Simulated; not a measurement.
# Hf3Ga: a listed cell, distorted in several ways

How do energy, forces, pressure and gap of Hf3Ga change under moves of single atoms, distortions that keep the symmetry, other functionals? Each case is one self-consistent run.

Program: an electronic-structure code. Level of theory: DFT PBEsol, scalar-relativistic, plane waves, PAW. These are calculated values, not measurements.

**1. The starting structure**

It takes space group I4/mmm (No. 139, tetragonal). Conventional cell: a = 4.206 Å, b = 4.206 Å, c = 9.181 Å, α = 90.00°, β = 90.00°, γ = 90.00°. Hf (site symmetry -4m2) has 8 Hf at 2.97 to 3.11 Å and 4 Ga at 3.11 Å as nearest neighbours. Hf (site symmetry 4/mmm) has 4 Ga at 2.97 Å and 8 Hf at 3.11 Å as nearest neighbours. Ga (site symmetry 4/mmm) has 12 Hf at 2.97 to 3.11 Å as nearest neighbours.

As a file:

```cif
data_structure
_symmetry_space_group_name_H-M 'P 1'
_symmetry_Int_Tables_number 1
_cell_length_a 5.4696
_cell_length_b 5.4696
_cell_length_c 5.4696
_cell_angle_alpha 134.776
_cell_angle_beta 134.776
_cell_angle_gamma 65.878
_cell_volume 81.21
loop_
_atom_site_label
_atom_site_type_symbol
_atom_site_fract_x
_atom_site_fract_y
_atom_site_fract_z
_atom_site_occupancy
Hf1 Hf 0.75000 0.25000 0.50000 1
Hf2 Hf 0.25000 0.75000 0.50000 1
Hf3 Hf 0.50000 0.50000 0.00000 1
Ga1 Ga 0.00000 0.00000 0.00000 1
```

The structure comes from the Materials Project (structure only).

**2. A single atom displaced**

Against the listed cell: atom 4 (Ga) moved by 0.23 Å.

The input, input.yaml:

```yaml
crystal:
  lattice:
    - [-2.102993, 2.102993, 4.590391]
    - [2.102993, -2.102993, 4.590391]
    - [2.102993, 2.102993, -4.590391]
  atoms:
    - { symbol: Hf, position: [0.75, 0.25, 0.5] }
    - { symbol: Hf, position: [0.25, 0.75, 0.5] }
    - { symbol: Hf, position: [0.5, 0.5, 0.0] }
    - { symbol: Ga, position: [0.0245077162, 0.0245077162, 0.0] }
basis:
  ecutwfc: 420
kpoints:
  mp_grid: { grid: [12, 12, 12] }
hamiltonian:
  xc: pbesol
scf:
  occupations: { method: gaussian, width: 0.1 }
output:
  forces: true
  stress: true
  eigenvalues: true
```

The run is started by

```sh
dft run input.yaml --threads 1 --pin off --max-ram 1331MiB --backend cpu --events-out ev --progress --plain --runs-dir out
```

Standard output, cut to the lines that bear on the results:

```text
Warning: RAYON_NUM_THREADS=1 ignored (pool sized by the plan → 1); use --threads N
[...]
Pseudopotentials: kind: paw
Pseudopotential: Hf, paw, valence charge 26, recommended cutoff 420 eV (normal), Hf.paw
Pseudopotential: Ga, paw, valence charge 13, recommended cutoff 420 eV (normal), Ga.paw
Functional definition: PBEsol
[...]
Crystal: 4 atoms, lattice volume = 81.205 Å³
Basis set: ecut = 420 eV, 1563 PW (Γ), exchange–correlation on 80×80×80 points (8 copies of the dense FFT grid, shifted against one another)
Bands: 55, of which v1, the nominal top of the filled ones, is band 46 counted from 1 (45 counted from 0)
Symmetry: 8 space group operations
Space group: I4mm (ITA 107), of the structure as read, at distance tolerance 4.3e-5 Å
k-points: 163 of 1728 (time reversal used)
[...]
SCF iter   1: F=—  HF=-50538.183031 eV  |F-HF|=—  |Δ(HF+E_count)|=         —  Δρ=3.91e-3  dr2=1.02e-2  ethr=1.77e-3  ⟨swp⟩=5.5  Hψ=27052  notcnv=0  defer=4
[...]
SCF iter   8: F=-50538.181844 eV  HF=-50538.181844 eV  |F-HF|=8.82e-8  |Δ(HF+E_count)|=   5.49e-8  Δρ=7.19e-6  dr2=5.83e-8  ethr=1.10e-10  ⟨swp⟩=8.9  Hψ=41402  notcnv=0
[...]
SCF converged after 8 iterations
Free energy (F): -50538.181844 eV
[...]
E sigma→0 (E₀):  -50538.172837 eV
Entropy (-TS):   -0.018014 eV (-4.504 meV/atom)
Fermi energy:    18.472317 eV
[...]
--- Forces (eV/Å), atoms counted from 1 ---
  atom   1  Hf    -0.00000000    -0.00000000     0.33593312
  atom   2  Hf     0.00000000     0.00000000     0.33593312
  atom   3  Hf     0.00000000     0.00000000     0.25512898
  atom   4  Ga    -0.00000000    -0.00000000    -0.92691512
[...]
--- Stress (GPa, compression-positive) ---
       -3.557334       0.000000       0.000000
        0.000000      -3.557334      -0.000000
        0.000000       0.000000      -3.367924
  P = ⅓ Tr σ = -3.4942 GPa (-34.942 kbar)
--- Band table (eV; the first three rows and the last of 163) ---
[...]
```

Run time: 2.4 min. Hardware: 1 thread of an x86-64 CPU, shared host; peak memory 0.76 GiB.

**3. A distortion that keeps the symmetry**

What differs from the listed cell: strain xx, yy, zz, yz, xz, xy = +2.5, +2.5, +1.0, +0.0, +0.0, +0.0 %.

The input, input.yaml:

```yaml
crystal:
  lattice:
    - [-2.1549369271, 2.1549369271, 4.6349177927]
    - [2.1549369271, -2.1549369271, 4.6349177927]
    - [2.1549369271, 2.1549369271, -4.6349177927]
  atoms:
    - { symbol: Hf, position: [0.75, 0.25, 0.5] }
    - { symbol: Hf, position: [0.25, 0.75, 0.5] }
    - { symbol: Hf, position: [0.5, 0.5, 0.0] }
    - { symbol: Ga, position: [0.0, 0.0, 0.0] }
basis:
  ecutwfc: 420
kpoints:
  mp_grid: { grid: [14, 14, 14] }
hamiltonian:
  xc: pbesol
scf:
  occupations: { method: gaussian, width: 0.1 }
output:
  forces: true
  stress: true
  eigenvalues: true
```

The run is started by

```sh
dft run input.yaml --threads 1 --pin off --max-ram 1331MiB --backend cpu --events-out ev --progress --plain --runs-dir out
```

Standard output, cut to the lines that bear on the results:

```text
Warning: RAYON_NUM_THREADS=1 ignored (pool sized by the plan → 1); use --threads N
[...]
Pseudopotentials: kind: paw
Pseudopotential: Hf, paw, valence charge 26, recommended cutoff 420 eV (normal), Hf.paw
Pseudopotential: Ga, paw, valence charge 13, recommended cutoff 420 eV (normal), Ga.paw
Functional definition: PBEsol
[...]
Crystal: 4 atoms, lattice volume = 86.094 Å³
Basis set: ecut = 420 eV, 1687 PW (Γ), exchange–correlation on 80×80×80 points (8 copies of the dense FFT grid, shifted against one another)
Bands: 55, of which v1, the nominal top of the filled ones, is band 46 counted from 1 (45 counted from 0)
Symmetry: 16 space group operations
Space group: I4/mmm (ITA 139), of the structure as read, at distance tolerance 4.4e-5 Å
k-points: 244 of 2744
[...]
SCF iter   1: F=—  HF=-50538.066450 eV  |F-HF|=—  |Δ(HF+E_count)|=         —  Δρ=3.62e-3  dr2=9.26e-3  ethr=1.77e-3  ⟨swp⟩=5.5  Hψ=40368  notcnv=0  defer=2
[...]
SCF iter   8: F=-50538.065592 eV  HF=-50538.065592 eV  |F-HF|=4.02e-8  |Δ(HF+E_count)|=   1.44e-8  Δρ=3.09e-6  dr2=1.39e-8  ethr=1.10e-10  ⟨swp⟩=8.4  Hψ=57339  notcnv=0
[...]
SCF converged after 8 iterations
Free energy (F): -50538.065592 eV
[...]
E sigma→0 (E₀):  -50538.056024 eV
Entropy (-TS):   -0.019138 eV (-4.784 meV/atom)
Fermi energy:    17.285857 eV
[...]
--- Forces (eV/Å), atoms counted from 1 ---
  atom   1  Hf     0.00000000     0.00000000     0.00000000
  atom   2  Hf     0.00000000     0.00000000     0.00000000
  atom   3  Hf     0.00000000     0.00000000     0.00000000
  atom   4  Ga     0.00000000     0.00000000     0.00000000
[...]
--- Stress (GPa, compression-positive) ---
      -10.051215       0.000000       0.000000
        0.000000     -10.051215       0.000000
        0.000000      -0.000000      -8.368757
  P = ⅓ Tr σ = -9.4904 GPa (-94.904 kbar)
--- Band table (eV; the first three rows and the last of 244) ---
[...]
```

Wall time 2.1 min (1 thread of an x86-64 CPU, shared host); peak memory 0.95 GiB.

**4. Functional and cell changed: LDA**

What differs from the listed cell: strain xx, yy, zz, yz, xz, xy = +3.9, +3.9, +3.9, +0.0, +0.0, +0.0 %.

Edit input.yaml of step 3 so:

```diff
@@ -2,5 +2,5 @@
   lattice:
-    - [-2.1549369271, 2.1549369271, 4.6349177927]
-    - [2.1549369271, -2.1549369271, 4.6349177927]
-    - [2.1549369271, 2.1549369271, -4.6349177927]
+    - [-2.1854934154, 2.1854934154, 4.7704720389]
+    - [2.1854934154, -2.1854934154, 4.7704720389]
+    - [2.1854934154, 2.1854934154, -4.7704720389]
   atoms:
@@ -15,3 +15,3 @@
 hamiltonian:
-  xc: pbesol
+  xc: lda
 scf:
```

The run is started by

```sh
dft run input.yaml --threads 1 --pin off --max-ram 1331MiB --backend cpu --events-out ev --progress --plain --runs-dir out
```

Standard output:

```text
Warning: RAYON_NUM_THREADS=1 ignored (pool sized by the plan → 1); use --threads N
Engine: dft, x86_64-unknown-linux-gnu
Pseudopotentials: kind: paw
Pseudopotential: Hf, paw, valence charge 26, recommended cutoff 420 eV (normal), Hf.paw
Pseudopotential: Ga, paw, valence charge 13, recommended cutoff 420 eV (normal), Ga.paw
Functional definition: SPW92
  exchange = slater_x
  correlation = pw_c
Crystal: 4 atoms, lattice volume = 91.142 Å³
Basis set: ecut = 420 eV, 1783 PW (Γ)
Bands: 55, of which v1, the nominal top of the filled ones, is band 46 counted from 1 (45 counted from 0)
Symmetry: 16 space group operations
Space group: I4/mmm (ITA 139), of the structure as read, at distance tolerance 4.5e-5 Å
k-points: 244 of 2744
Non-local potential: Hf, projectors of the file, l = 0: 3, l = 1: 2, l = 2: 2, l = 3: 3
Non-local potential: Ga, projectors of the file, l = 0: 2, l = 1: 2, l = 2: 3, l = 3: 1
PAW form: soft (Blöchl's): semilocal exchange-correlation on the pseudo side does not see the compensation charge
PAW frozen core: Hf, regenerated for the run's functional, and the local potential with it (the file was generated under x = pbe(κ = 0.804, μ = 0.2195149727645171), c = pbe(β = 0.06672455060314922))
PAW frozen core: Ga, regenerated for the run's functional, and the local potential with it (the file was generated under x = pbe(κ = 0.804, μ = 0.2195149727645171), c = pbe(β = 0.06672455060314922))
PAW one-centre angular grid: Hf, 590 points (default); XC on 64 Gauss nodes
PAW one-centre angular grid: Ga, 590 points (default); XC on 64 Gauss nodes
Initial density: superposition of atomic densities (neutral atoms: chi_scale 0, normalization atom), corrected by the library's trained network
Initial wavefunctions: pseudopotential atomic-orbital guess
Functional: x = slater, c = lda
SCF iter   1: F=—  HF=-50137.727964 eV  |F-HF|=—  |Δ(HF+E_count)|=         —  Δρ=5.53e-3  dr2=1.85e-2  ethr=1.77e-3  ⟨swp⟩=5.5  Hψ=39897  notcnv=0
preconditioner: auto → Kerker (q_TF=auto, 2.728 Å⁻¹)  [metal: Δε(μ)=0.006 eV  Ē_g=16.998 eV  σ=0.100 eV  W_gap=0.03  n_scr=32 (ndim 8)  ℏωp=35.9 eV  f_vac=0.000  D(μ)=4.03/eV (n_scr^D=32)]
SCF iter   2: F=—  HF=-50137.726057 eV  |F-HF|=—  |Δ(HF+E_count)|=   1.91e-3  Δρ=3.13e-3  dr2=6.63e-3  ethr=2.04e-5  ⟨swp⟩=2.0  Hψ=23630  notcnv=0  defer=1
SCF iter   3: F=—  HF=-50137.725494 eV  |F-HF|=—  |Δ(HF+E_count)|=   5.63e-4  Δρ=1.34e-3  dr2=1.55e-3  ethr=7.29e-6  ⟨swp⟩=2.0  Hψ=20156  notcnv=0  defer=1
SCF iter   4: F=—  HF=-50137.724861 eV  |F-HF|=—  |Δ(HF+E_count)|=   6.33e-4  Δρ=3.94e-4  dr2=2.03e-4  ethr=1.71e-6  ⟨swp⟩=2.0  Hψ=23630  notcnv=0  defer=1
Error: SIGTERM received: cancelled by the caller after 4 completed SCF iterations
```

Wall time 53 s (1 thread of an x86-64 CPU, shared host).

Time ran out before the run ended; nothing from it is used below.

**5. All points side by side**

```
step                                  case  energy (meV/atom)  pressure (GPa)  largest force (eV/Å)  gap on the mesh (eV)
   2               a single atom displaced               +0.0            -3.5                  0.93                  0.00
   3  a distortion that keeps the symmetry             +29.2*            -9.5                  0.00                  0.00
   4      functional and cell changed: LDA            timeout
```

Energies are counted from step 2, with the smearing taken to zero; a star marks another k mesh, which can shift energies by itself, so starred rows don't rank against the others. A gap of 0.00 means none on the mesh at this level.

In words: Among the distorted cells of the listed formula and level the largest force, 0.93 eV/Å, acts on Ga4 in step 2. The distorted cells of the listed formula and level show no gap on the mesh. Spin-orbit coupling is left out for Hf.
